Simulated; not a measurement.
**C3N4: lattice vibrations and screening**

Aim: for C3N4, relax the cell, relax to small forces and stress, get the zone-centre modes and read the electric field gradients at the nuclei.

Program: an electronic-structure code. Level of theory: DFT LDA, scalar-relativistic, plane waves, PAW. These are calculated values, not measurements.

## 1. The starting structure

The structure is trigonal, space group R3m (No. 160). Conventional cell: a = 4.784 Å, b = 4.784 Å, c = 10.707 Å, α = 90.00°, β = 90.00°, γ = 120.00°. Around C (site symmetry m) lie 3 N at 1.33 to 1.46 Å. N (site symmetry m) is surrounded by 2 C at 1.33 Å. N (site symmetry 3m) has 3 C at 1.46 Å in its first shell of neighbours.

As a file:

```
CELL_PARAMETERS angstrom
2.39222 1.38115 3.56889
-2.39222 1.38115 3.56889
0.00000 -2.76229 3.56889
ATOMIC_POSITIONS crystal
C 0.49007 0.49007 0.01933
C 0.49007 0.01933 0.49007
C 0.01933 0.49007 0.49007
N 0.65970 0.17011 0.17011
N 0.17011 0.17011 0.65970
N 0.66561 0.66561 0.66561
N 0.17011 0.65970 0.17011
```

Source of the structure: the Materials Project (structure only).

## 2. Probe: one point at the start

File input.yaml:

```yaml
crystal:
  lattice:
    - [2.3922169139, 1.3811470792, 3.5688932122]
    - [-2.3922169139, 1.3811470792, 3.5688932122]
    - [0.0, -2.7622941584, 3.5688932122]
  atoms:
    - { symbol: C, position: [0.490067, 0.490067, 0.019328] }
    - { symbol: C, position: [0.490067, 0.019328, 0.490067] }
    - { symbol: C, position: [0.019328, 0.490067, 0.490067] }
    - { symbol: "N", position: [0.659702, 0.170115, 0.170115] }
    - { symbol: "N", position: [0.170115, 0.170115, 0.659702] }
    - { symbol: "N", position: [0.665605, 0.665605, 0.665605] }
    - { symbol: "N", position: [0.170115, 0.659702, 0.170115] }
basis:
  ecutwfc: 420
kpoints:
  mp_grid: { grid: [6, 6, 6] }
hamiltonian:
  xc: lda
scf:
  occupations: { method: gaussian, width: 0.1 }
output:
  forces: true
  stress: true
  eigenvalues: true
```

The run is started by

```bash
dft run input.yaml --threads 2 --pin off --max-ram 6144MiB --backend cpu --events-out ev --progress --plain --runs-dir out
```

Output, cut to the lines that bear on the results:

```text
[...]
SCF converged after 7 iterations
Free energy (F): -2222.537156 eV
[...]
E sigma→0 (E₀):  -2222.537156 eV
Fermi energy:    5.493089 eV
[...]
--- Forces (eV/Å), atoms counted from 1 ---
  atom   1  C      0.00000000    -0.05137577    -0.00195477
  atom   2  C     -0.04449272     0.02568788    -0.00195477
  atom   3  C      0.04449272     0.02568788    -0.00195477
  atom   4  N     -0.53994923    -0.31173983    -0.00623864
  atom   5  N      0.00000000     0.62347967    -0.00623864
  atom   6  N      0.00000000     0.00000000     0.02456871
  atom   7  N      0.53994923    -0.31173983    -0.00623864
[...]
--- Stress (GPa, compression-positive) ---
      -12.086203       0.000000      -0.000000
        0.000000     -12.086203       0.000000
       -0.000000       0.000000      -1.685023
  P = ⅓ Tr σ = -8.6191 GPa (-86.191 kbar)
--- Band table (eV; the first three rows and the last of 32) ---
  k-point 0: bands = ["-17.5289", "-13.2223", "-12.9141", "-12.9141", "-9.4811", "-9.4811", "-4.1780", "-3.0701", "-1.9680", "-1.9393", "-1.9393", "0.9546", "0.9546", "1.9919", "4.8431", "4.8431", "6.1382", "6.1382", "8.4027", "11.0516", "11.3001", "11.5104"]
[...]
```

Wall time 3.1 s (2 threads of Arm Neoverse V1, shared host); peak memory 0.34 GiB.

From the probe: pressure -8.6 GPa, largest force 0.62 eV/Å, gap on this mesh 1.30 eV. 

## 3. A loose first relaxation

input.yaml: that of step 2 with these lines changed.

```diff
@@ -25 +25,6 @@
   eigenvalues: true
+relax:
+  adjacent_minimum: "off"
+  f_tol: 0.05
+  max_steps: 80
+  cell: { stress_tol: 0.5 }
```

The run is started by

```bash
dft run input.yaml --threads 2 --pin off --max-ram 6144MiB --backend cpu --events-out ev --progress --plain --runs-dir out
```

Output:

```text
Warning: RAYON_NUM_THREADS=2 ignored (pool sized by the plan → 2); use --threads N
Engine: dft, aarch64-unknown-linux-gnu
Pseudopotentials: kind: paw
Pseudopotential: C, paw, valence charge 4, recommended cutoff 420 eV (normal), C.paw
Pseudopotential: N, paw, valence charge 5, recommended cutoff 420 eV (normal), N.paw
Functional definition: SPW92
  exchange = slater_x
  correlation = pw_c
Crystal: 7 atoms, lattice volume = 70.750 Å³
Basis set: ecut = 420 eV, 1361 PW (Γ)
Bands: 23, of which v1, the nominal top of the filled ones, is band 16 counted from 1 (15 counted from 0)
Symmetry: 6 space group operations
Space group: R3m (ITA 160), of the structure as read, at distance tolerance 4.1e-5 Å
k-points: 32 of 216 (time reversal used)
Non-local potential: C, projectors of the file, l = 0: 2, l = 1: 2, l = 2: 1
Non-local potential: N, projectors of the file, l = 0: 2, l = 1: 2, l = 2: 1
PAW form: soft (Blöchl's): semilocal exchange-correlation on the pseudo side does not see the compensation charge
PAW frozen core: C, regenerated for the run's functional, and the local potential with it (the file was generated under x = pbe(κ = 0.804, μ = 0.2195149727645171), c = pbe(β = 0.06672455060314922))
PAW frozen core: N, regenerated for the run's functional, and the local potential with it (the file was generated under x = pbe(κ = 0.804, μ = 0.2195149727645171), c = pbe(β = 0.06672455060314922))
PAW one-centre angular grid: C, 110 points (default); XC on 64 Gauss nodes
PAW one-centre angular grid: N, 110 points (default); XC on 64 Gauss nodes
Initial density: superposition of atomic densities (neutral atoms: chi_scale 0, normalization atom), corrected by the library's trained network
Initial wavefunctions: pseudopotential atomic-orbital guess
Functional: x = slater, c = lda
SCF iter   1: F=—  HF=-2222.596963 eV  |F-HF|=—  |Δ(HF+E_count)|=         —  Δρ=1.73e-2  dr2=1.74e-1  ethr=1.77e-3  ⟨swp⟩=5.4  Hψ=3455  notcnv=0  defer=15
preconditioner: auto → none  [insulator: Δε(μ)=1.510 eV  Ē_g=15.641 eV  σ=0.100 eV  W_gap=1.00  n_scr=14 (ndim 8)  ℏωp=25.0 eV  f_vac=0.148  D(μ)=0.00/eV (n_scr^D=0)  ε∞_Penn≈3.5]
SCF iter   2: F=—  HF=-2222.559240 eV  |F-HF|=—  |Δ(HF+E_count)|=   3.77e-2  Δρ=1.34e-2  dr2=8.63e-2  ethr=5.43e-4  ⟨swp⟩=2.0  Hψ=1449  notcnv=0  defer=62
SCF iter   3: F=—  HF=-2222.540480 eV  |F-HF|=—  |Δ(HF+E_count)|=   1.88e-2  Δρ=5.04e-3  dr2=1.01e-2  ethr=2.70e-4  ⟨swp⟩=2.0  Hψ=1208  notcnv=0  defer=62
SCF iter   4: F=—  HF=-2222.537403 eV  |F-HF|=—  |Δ(HF+E_count)|=   3.08e-3  Δρ=1.63e-3  dr2=8.63e-4  ethr=3.16e-5  ⟨swp⟩=2.6  Hψ=1221  notcnv=0  defer=62
SCF iter   5: F=—  HF=-2222.537159 eV  |F-HF|=—  |Δ(HF+E_count)|=   2.43e-4  Δρ=3.68e-4  dr2=3.26e-5  ethr=2.70e-6  ⟨swp⟩=2.9  Hψ=1346  notcnv=0  defer=62
SCF iter   6: F=—  HF=-2222.537156 eV  |F-HF|=—  |Δ(HF+E_count)|=   3.41e-6  Δρ=1.05e-4  dr2=1.97e-6  ethr=1.02e-7  ⟨swp⟩=2.0  Hψ=1108  notcnv=0  defer=62
SCF iter   7: F=-2222.537156 eV  HF=-2222.537156 eV  |F-HF|=9.11e-9  |Δ(HF+E_count)|=   1.66e-7  Δρ=1.54e-5  dr2=4.84e-8  ethr=3.13e-10  ⟨swp⟩=8.5  Hψ=3889  notcnv=0
SCF 1 converged in 7 iterations: F = -2222.537156 eV  dr2 = 4.84e-8
relax step   1: F+E_penalty+E_count = -2222.53715601 eV  Δ(F+E_penalty+E_count) = +0.000e0 eV  max|allowed force component| = 6.235e-1 eV/Å  Δτ_max = 0.0000 Å  P = -8.619 GPa  Ω = 70.750 Å³  (7 SCF iters, dr2 threshold 1.00e-7 eV, accepted)
Crystal: 7 atoms, lattice volume = 66.209 Å³
Basis set: ecut = 420 eV, 1283 PW (Γ)
Initial density: handed on by an earlier stage of this run
Initial wavefunctions: those handed on with the density
iter 1 solved again at ethr=2.36e-4 eV; its pass at ethr=3.10e-3 eV (dr2=7.55e-2 eV) is discarded
SCF iter   1: F=—  HF=-2222.682531 eV  |F-HF|=—  |Δ(HF+E_count)|=         —  Δρ=1.00e-2  dr2=7.61e-2  ethr=2.36e-4  ⟨swp⟩=1.2  Hψ=4840  notcnv=0
preconditioner: auto → none  [insulator: Δε(μ)=1.307 eV  Ē_g=15.997 eV  σ=0.100 eV  W_gap=1.00  n_scr=14 (ndim 8)  ℏωp=25.8 eV  f_vac=0.061  D(μ)=0.00/eV (n_scr^D=0)  ε∞_Penn≈3.6]
SCF iter   2: F=—  HF=-2222.653395 eV  |F-HF|=—  |Δ(HF+E_count)|=   2.91e-2  Δρ=4.27e-3  dr2=9.10e-3  ethr=2.36e-4  ⟨swp⟩=2.6  Hψ=1408  notcnv=0
SCF iter   3: F=—  HF=-2222.651949 eV  |F-HF|=—  |Δ(HF+E_count)|=   1.45e-3  Δρ=2.51e-3  dr2=4.46e-3  ethr=2.84e-5  ⟨swp⟩=2.0  Hψ=1224  notcnv=0
SCF iter   4: F=—  HF=-2222.650921 eV  |F-HF|=—  |Δ(HF+E_count)|=   1.03e-3  Δρ=7.63e-4  dr2=1.39e-4  ethr=1.40e-5  ⟨swp⟩=2.1  Hψ=1126  notcnv=0
SCF iter   5: F=—  HF=-2222.650927 eV  |F-HF|=—  |Δ(HF+E_count)|=   5.88e-6  Δρ=2.71e-4  dr2=2.46e-5  ethr=4.35e-7  ⟨swp⟩=2.6  Hψ=1346  notcnv=0  defer=1
SCF iter   6: F=—  HF=-2222.650923 eV  |F-HF|=—  |Δ(HF+E_count)|=   3.93e-6  Δρ=5.38e-5  dr2=7.96e-7  ethr=7.68e-8  ⟨swp⟩=2.0  Hψ=1085  notcnv=0  defer=1
SCF iter   7: F=-2222.650923 eV  HF=-2222.650923 eV  |F-HF|=4.37e-10  |Δ(HF+E_count)|=   6.93e-8  Δρ=1.36e-5  dr2=3.83e-8  ethr=2.19e-9  ⟨swp⟩=7.7  Hψ=3404  notcnv=0
SCF 2 converged in 7 iterations: F = -2222.650923 eV  dr2 = 3.83e-8
relax step   2: F+E_penalty+E_count = -2222.65092276 eV  Δ(F+E_penalty+E_count) = -1.138e-1 eV  max|allowed force component| = 3.319e-1 eV/Å  Δτ_max = 0.0037 Å  P = -2.699 GPa  Ω = 66.209 Å³  energy of the carried Pulay correction = +2.710e-2 eV  (7 SCF iters, dr2 threshold 7.00e-7 eV, accepted)
Crystal: 7 atoms, lattice volume = 62.331 Å³
Basis set: ecut = 420 eV, 1199 PW (Γ)
iter 1 solved again at ethr=1.68e-4 eV; its pass at ethr=3.10e-3 eV (dr2=5.39e-2 eV) is discarded
SCF iter   1: F=—  HF=-2222.720168 eV  |F-HF|=—  |Δ(HF+E_count)|=         —  Δρ=8.84e-3  dr2=5.51e-2  ethr=1.68e-4  ⟨swp⟩=1.3  Hψ=4794  notcnv=0
preconditioner: auto → none  [insulator: Δε(μ)=1.190 eV  Ē_g=16.211 eV  σ=0.100 eV  W_gap=1.00  n_scr=14 (ndim 8)  ℏωp=26.6 eV  f_vac=0.010  D(μ)=0.00/eV (n_scr^D=0)  ε∞_Penn≈3.7]
SCF iter   2: F=—  HF=-2222.700891 eV  |F-HF|=—  |Δ(HF+E_count)|=   1.93e-2  Δρ=4.23e-3  dr2=8.90e-3  ethr=1.68e-4  ⟨swp⟩=2.3  Hψ=1319  notcnv=0
SCF iter   3: F=—  HF=-2222.699760 eV  |F-HF|=—  |Δ(HF+E_count)|=   1.13e-3  Δρ=2.53e-3  dr2=4.17e-3  ethr=2.78e-5  ⟨swp⟩=2.0  Hψ=1222  notcnv=0
SCF iter   4: F=—  HF=-2222.698811 eV  |F-HF|=—  |Δ(HF+E_count)|=   9.50e-4  Δρ=7.30e-4  dr2=1.12e-4  ethr=1.30e-5  ⟨swp⟩=2.1  Hψ=1098  notcnv=0
SCF iter   5: F=—  HF=-2222.698825 eV  |F-HF|=—  |Δ(HF+E_count)|=   1.43e-5  Δρ=2.35e-4  dr2=1.87e-5  ethr=3.49e-7  ⟨swp⟩=2.4  Hψ=1264  notcnv=0
SCF iter   6: F=-2222.698821 eV  HF=-2222.698822 eV  |F-HF|=2.20e-7  |Δ(HF+E_count)|=   3.16e-6  Δρ=4.79e-5  dr2=6.25e-7  ethr=2.19e-9  ⟨swp⟩=6.8  Hψ=4156  notcnv=0
SCF 3 converged in 6 iterations: F = -2222.698821 eV  dr2 = 6.25e-7
relax step   3: F+E_penalty+E_count = -2222.69882147 eV  Δ(F+E_penalty+E_count) = -4.790e-2 eV  max|allowed force component| = 1.107e-1 eV/Å  Δτ_max = 0.0025 Å  P = +0.433 GPa  Ω = 62.331 Å³  energy of the carried Pulay correction = +5.172e-2 eV  (6 SCF iters, dr2 threshold 7.00e-7 eV, accepted)
[... 13 lines left out ...]
relax step   4: F+E_penalty+E_count = -2222.70908193 eV  Δ(F+E_penalty+E_count) = -1.026e-2 eV  max|allowed force component| = 2.982e-2 eV/Å  Δτ_max = 0.0016 Å  P = +0.436 GPa  Ω = 61.049 Å³  energy of the carried Pulay correction = +6.018e-2 eV  (6 SCF iters, dr2 threshold 7.00e-7 eV, accepted)
[... 9 lines left out ...]
relax step   5: F+E_penalty+E_count = -2222.70706597 eV  Δ(F+E_penalty+E_count) = +2.016e-3 eV  max|allowed force component| = 1.162e-2 eV/Å  Δτ_max = 0.0004 Å  P = +0.046 GPa  Ω = 61.385 Å³  energy of the carried Pulay correction = +5.794e-2 eV  (5 SCF iters, dr2 threshold 7.00e-7 eV, accepted)
[... 9 lines left out ...]
relax step   6: F+E_penalty+E_count = -2222.67930311 eV  Δ(F+E_penalty+E_count) = +2.776e-2 eV  max|allowed force component| = 1.393e-2 eV/Å  Δτ_max = 0.0000 Å  P = -0.695 GPa  Ω = 61.385 Å³  stress off target by 9.56e-1 GPa  SCF on the basis re-selected at this cell (its energy is not comparable with the rows above)  (5 SCF iters)
[... 13 lines left out ...]
relax step   7: F+E_penalty+E_count = -2222.69637889 eV  Δ(F+E_penalty+E_count) = -1.708e-2 eV  max|allowed force component| = 5.850e-2 eV/Å  Δτ_max = 0.0012 Å  P = +0.027 GPa  Ω = 59.586 Å³  energy of the carried Pulay correction = +1.301e-2 eV  (6 SCF iters, dr2 threshold 7.00e-7 eV, accepted)
[... 13 lines left out ...]
relax step   8: F+E_penalty+E_count = -2222.69474689 eV  Δ(F+E_penalty+E_count) = +1.632e-3 eV  max|allowed force component| = 3.809e-2 eV/Å  Δτ_max = 0.0045 Å  P = +0.020 GPa  Ω = 59.843 Å³  energy of the carried Pulay correction = +1.120e-2 eV  (6 SCF iters, dr2 threshold 2.14e-7 eV, accepted)
iter 1 solved again at ethr=9.48e-8 eV; its pass at ethr=3.10e-3 eV (dr2=3.03e-5 eV) is discarded
SCF iter   1: F=—  HF=-2222.685258 eV  |F-HF|=—  |Δ(HF+E_count)|=         —  Δρ=2.41e-4  dr2=4.68e-6  ethr=9.48e-8  ⟨swp⟩=3.1  Hψ=5629  notcnv=0
preconditioner: auto → none  [insulator: Δε(μ)=1.036 eV  Ē_g=16.253 eV  σ=0.100 eV  W_gap=1.00  n_scr=14 (ndim 8)  ℏωp=27.2 eV  f_vac=0.005  D(μ)=0.00/eV (n_scr^D=0)  ε∞_Penn≈3.8]
SCF iter   2: F=—  HF=-2222.685261 eV  |F-HF|=—  |Δ(HF+E_count)|=   2.92e-6  Δρ=1.16e-4  dr2=9.28e-7  ethr=1.46e-8  ⟨swp⟩=2.0  Hψ=1220  notcnv=0
SCF iter   3: F=—  HF=-2222.685262 eV  |F-HF|=—  |Δ(HF+E_count)|=   1.12e-6  Δρ=1.18e-5  dr2=1.50e-8  ethr=2.90e-9  ⟨swp⟩=2.0  Hψ=1240  notcnv=0
iter 4 did not close the SCF: its close was put off for the readings that it lacked (scf_convergence_deferred on its scf_iter line)
SCF iter   4: F=-2222.685262 eV  HF=-2222.685262 eV  |F-HF|=1.36e-12  |Δ(HF+E_count)|=   1.05e-8  Δρ=1.23e-6  dr2=2.73e-10  ethr=4.67e-11  ⟨swp⟩=2.1  Hψ=1141  notcnv=0
iter 5 did not close the SCF: its close was put off for the readings that it lacked (scf_convergence_deferred on its scf_iter line)
SCF iter   5: F=-2222.685262 eV  HF=-2222.685262 eV  |F-HF|=6.37e-12  |Δ(HF+E_count)|=  7.73e-11  Δρ=2.23e-7  dr2=1.55e-11  ethr=1.00e-12  ⟨swp⟩=2.0  Hψ=1131  notcnv=0
SCF iter   6: F=-2222.685262 eV  HF=-2222.685262 eV  |F-HF|=9.09e-13  |Δ(HF+E_count)|=  3.18e-12  Δρ=5.18e-8  dr2=5.62e-13  ethr=1.00e-12  ⟨swp⟩=2.8  Hψ=2017  notcnv=0
SCF 9 converged in 6 iterations: F = -2222.685262 eV  dr2 = 5.62e-13
relax step   9: F+E_penalty+E_count = -2222.68526222 eV  Δ(F+E_penalty+E_count) = +9.485e-3 eV  max|allowed force component| = 3.857e-2 eV/Å  Δτ_max = 0.0000 Å  P = -0.134 GPa  Ω = 59.843 Å³  stress off target by 2.81e-1 GPa  SCF on the basis re-selected at this cell (its energy is not comparable with the rows above)  (6 SCF iters)
basis re-selected at this cell: Δ(F+E_penalty+E_count) = +9.485e-3 eV, ΔP = -0.154 GPa vs the last step (what re-selecting the basis moved, of the pressure what is left beyond the Pulay correction that the steps carried, after the strain that the cell walked since its last selection, with what the two solves' SCF thresholds leave and, on support functions, any second-order correction that the steps lacked; it is no measure of the basis error at this ecutwfc). This SCF's stress stands 2.81e-1 GPa from its target on what of the cell is left free (relax.cell.stress_tol is 5.00e-1 GPa) and its largest allowed force component is 3.86e-2 eV/Å (relax.f_tol is 5.00e-2 eV/Å): within both
SCF converged after 6 iterations
Free energy (F): -2222.685262 eV
Harris-Foulkes:  -2222.685262 eV  (|F-HF|=9.09e-13)
Internal energy: -2222.685262 eV  (E = F + TS)
E sigma→0 (E₀):  -2222.685262 eV
Fermi energy:    7.255070 eV
--- Per-component energies (eV) ---
  E_band       = -103.851136
  E_kinetic    = 800.674732
  E_local      = -1525.943295  (includes V_loc(G=0)·N_el)
  E_nonlocal   = 275.200274
  E_hartree    = 463.691091
  E_xc         = -375.831770
  E_vxc        = -475.296965  (∫ρ·V_xc dr)
  E_paw        = -750.285386  (= ΣΔE_a)
  E_vpaw       = -105.868491  (= ΣTr[D̂ρ^β])
  E_aug_tail   = 0.000421  (compensation charges beyond the density's cutoff)
  E_ewald      = -1110.700003
  E_core_change = 0.508674  (= ΣΔE_core)
  E_smearing   = -0.000000  (= −TS)
  E_closure    = 0.000000  (closes the sum)
  Σ components = -2222.685262   (vs F -2222.685262, Δ=0.00e0)
--- Forces (eV/Å), atoms counted from 1 ---
  atom   1  C      0.00000000     0.03856539    -0.01202077
  atom   2  C      0.03339861    -0.01928269    -0.01202077
  atom   3  C     -0.03339861    -0.01928269    -0.01202077
  atom   4  N      0.00013232     0.00007639     0.02315362
  atom   5  N      0.00000000    -0.00015279     0.02315362
  atom   6  N     -0.00000000    -0.00000000    -0.03339870
  atom   7  N     -0.00013232     0.00007639     0.02315362
  max |Σ_I F_I| component: 1.44e-7 eV/Å
--- Stress (GPa, compression-positive) ---
       -0.061341       0.000000      -0.000000
        0.000000      -0.061341      -0.000000
       -0.000000      -0.000000      -0.280614
  P = ⅓ Tr σ = -0.1344 GPa (-1.344 kbar)
--- Band table (eV; the first three rows and the last of 32) ---
  k-point 0: bands = ["-16.1689", "-11.6806", "-11.2111", "-11.2111", "-7.9279", "-7.9279", "-2.5313", "-0.9524", "-0.3430", "-0.3012", "-0.3012", "2.4083", "2.4083", "3.5173", "6.7341", "6.7341", "7.7705", "7.7705", "11.1343", "13.0330", "13.4569", "13.5376", "13.5376"]
  k-point 1: bands = ["-16.0209", "-12.4417", "-11.3038", "-10.9128", "-7.6223", "-7.3258", "-2.7521", "-0.9997", "-0.8839", "-0.4598", "0.1484", "1.7501", "2.2414", "3.8423", "6.1828", "6.6302", "8.1433", "8.2814", "11.4843", "13.2260", "13.5497", "14.1101", "14.1657"]
  k-point 2: bands = ["-15.6149", "-13.4677", "-11.4641", "-10.8133", "-6.9196", "-5.9170", "-3.3849", "-2.4282", "-0.6981", "-0.6699", "0.7784", "1.2671", "1.9510", "4.0094", "4.8124", "6.3987", "8.9047", "9.5013", "12.4023", "13.3951", "13.7757", "15.4823", "15.7593"]
  k-point 31: bands = ["-15.8560", "-11.7845", "-11.3262", "-11.3262", "-8.0326", "-8.0326", "-3.0917", "-2.4663", "-0.3690", "-0.2699", "-0.2699", "3.2420", "3.2420", "4.1778", "6.6842", "6.6842", "8.4419", "8.4419", "13.3454", "13.8002", "13.8002", "14.0105", "16.9390"]
--- Relaxed structure (7 steps of the walk, 7 accepted, 2 SCFs on fresh bases) ---
  F+E_penalty+E_count = -2222.68526222 eV   max|allowed force component| = 3.857e-2 eV/Å   (the final SCF, on the basis selected at the relaxed cell)
  cell:  # Å, volume = 59.8434 Å³
    - [2.3628497674054403, 1.3641919492661756, 3.0942350487951007]
    - [-2.3628497674054403, 1.3641919492661756, 3.0942350487951007]
    - [-6.646660677729879e-17, -2.728383898532351, 3.0942350487951007]
  atoms:
    - { symbol: C, position: [0.4906985308745453, 0.49069853087454535, 0.018184614960134682] }
    - { symbol: C, position: [0.4906985308745453, 0.018184614960134737, 0.4906985308745453] }
    - { symbol: C, position: [0.018184614960134737, 0.4906985308745453, 0.4906985308745453] }
    - { symbol: N, position: [0.6598491069260065, 0.16989989213792822, 0.16989989213792828] }
    - { symbol: N, position: [0.16989989213792822, 0.16989989213792828, 0.6598491069260065] }
    - { symbol: N, position: [0.6657684320889118, 0.6657684320889118, 0.6657684320889118] }
    - { symbol: N, position: [0.16989989213792822, 0.6598491069260065, 0.16989989213792828] }
```

Run time: 30 s. Hardware: 2 threads of Arm Neoverse V1, shared host; peak memory 0.36 GiB.

Relaxation path:

| step | energy from step 1 (eV/cell) | largest force component (eV/Å) | pressure (GPa) | volume (Å³) |
| --- | --- | --- | --- | --- |
| 1 | 0.0000 | 0.6235 | -8.62 | 70.75 |
| 2 | -0.1138 | 0.3319 | -2.70 | 66.21 |
| 3 | -0.1617 | 0.1107 | 0.43 | 62.33 |
| 4 | -0.1719 | 0.0298 | 0.44 | 61.05 |
| 5 | -0.1699 | 0.0116 | 0.05 | 61.39 |
| 6 | -0.1421 | 0.0139 | -0.69 | 61.39 |
| 7 | -0.1592 | 0.0585 | 0.03 | 59.59 |
| 8 | -0.1576 | 0.0381 | 0.02 | 59.84 |
| 9 | -0.1481 | 0.0386 | -0.13 | 59.84 |

Step 1 is the start. Steps 6, 9 each repeat the geometry before them on a plane-wave basis chosen anew, so the energy can jump there without any move. The walk judges its steps with a correction for the finite basis (Pulay term) that this column leaves out, so accepted steps can climb here and lower ones be refused.

Lengths and angles in the start's conventional setting:

|  | before | after | change |
| --- | --- | --- | --- |
| a (Å) | 4.784 | 4.726 | -1.2 % |
| b (Å) | 4.784 | 4.726 | -1.2 % |
| c (Å) | 10.707 | 9.283 | -13.3 % |
| volume (Å³/atom) | 10.11 | 8.55 | -15.4 % |
| shortest distance (Å) | 1.327 | 1.314 | -1.0 % |
| space group (0.01 Å) | R3m | R3m | same |

Forces and stress were held to the start's 6 operations: a distortion of lower symmetry was not tested.

(Continued in part 2 of 4.)
